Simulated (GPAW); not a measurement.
Runs of GPAW 26.7.0 on TePb2Se. It takes space group R-3m (No. 166, trigonal). The conventional cell has a = 4.494 Å, b = 4.494 Å, c = 22.005 Å, α = 90.00°, β = 90.00°, γ = 120.00°. Pb (site symmetry 3m) has 3 Se at 3.11 Å and 3 Te at 3.25 Å as nearest neighbours. Around Te (site symmetry -3m) lie 6 Pb at 3.25 Å. Around Se (site symmetry -3m) lie 6 Pb at 3.11 Å. The cell comes from a database or a generator and needn't be the stable form of this composition.

```csv
task,level,potentials or basis,k mesh,cutoff (eV),maxiter,band path,band points,convergence,gap on the mesh (eV),pressure (GPa),largest force (eV/Å)
band structure,PBEsol,"PAW data sets generated in the run's folder for this functional, pw",5 × 5 × 5,600,150,"GLB1,BZGX,QFP1Z,LP",80,-,0.54,-2.0,-
band structure,LDA,"the program's PAW data sets (release 1.2.1) made for this functional, pw",5 × 5 × 5,600,150,"GLB1,BZGX,QFP1Z,LP",80,-,(a),-3.4,-
single point,LDA,"the program's PAW data sets (release 1.2.1) made for this functional, pw",6 × 6 × 6,450,120,-,-,default,0.46,-4.0,0.01
single point,PBEsol,"PAW data sets generated in the run's folder for this functional, pw",7 × 7 × 7,600,150,-,-,-,0.54,-2.0,0.01
```

Alike in all rows: no spin polarisation; cell as given; smearing fermi-dirac 0.05 eV.

Question: Fill in the values left out.

Answer: (a) 0.52.

Caveats: spin-orbit coupling is left out, which as a rule narrows the gap of such compounds by several tenths of an eV; the cutoff is short for stress and forces, so pressures can be off by a GPa or more (some runs); an odd mesh through Γ misses points on the zone boundary, where band edges often lie (some runs).

A k mesh can miss the band edges, and the runs leave out spin-orbit coupling on Pb, Se, Te.

Not every run made on this cell is shown here.

Wall-clock times with 4 atoms in the input: LDA single point, 39 s; PBEsol single point, 4.3 min; LDA band structure, 10 min; PBEsol band structure, 11 min. They ran on one thread of AMD EPYC 9R45 (Zen 5) or Arm Neoverse V2. Each time covers all that its run computed. The hosts were shared, so the times are rough.
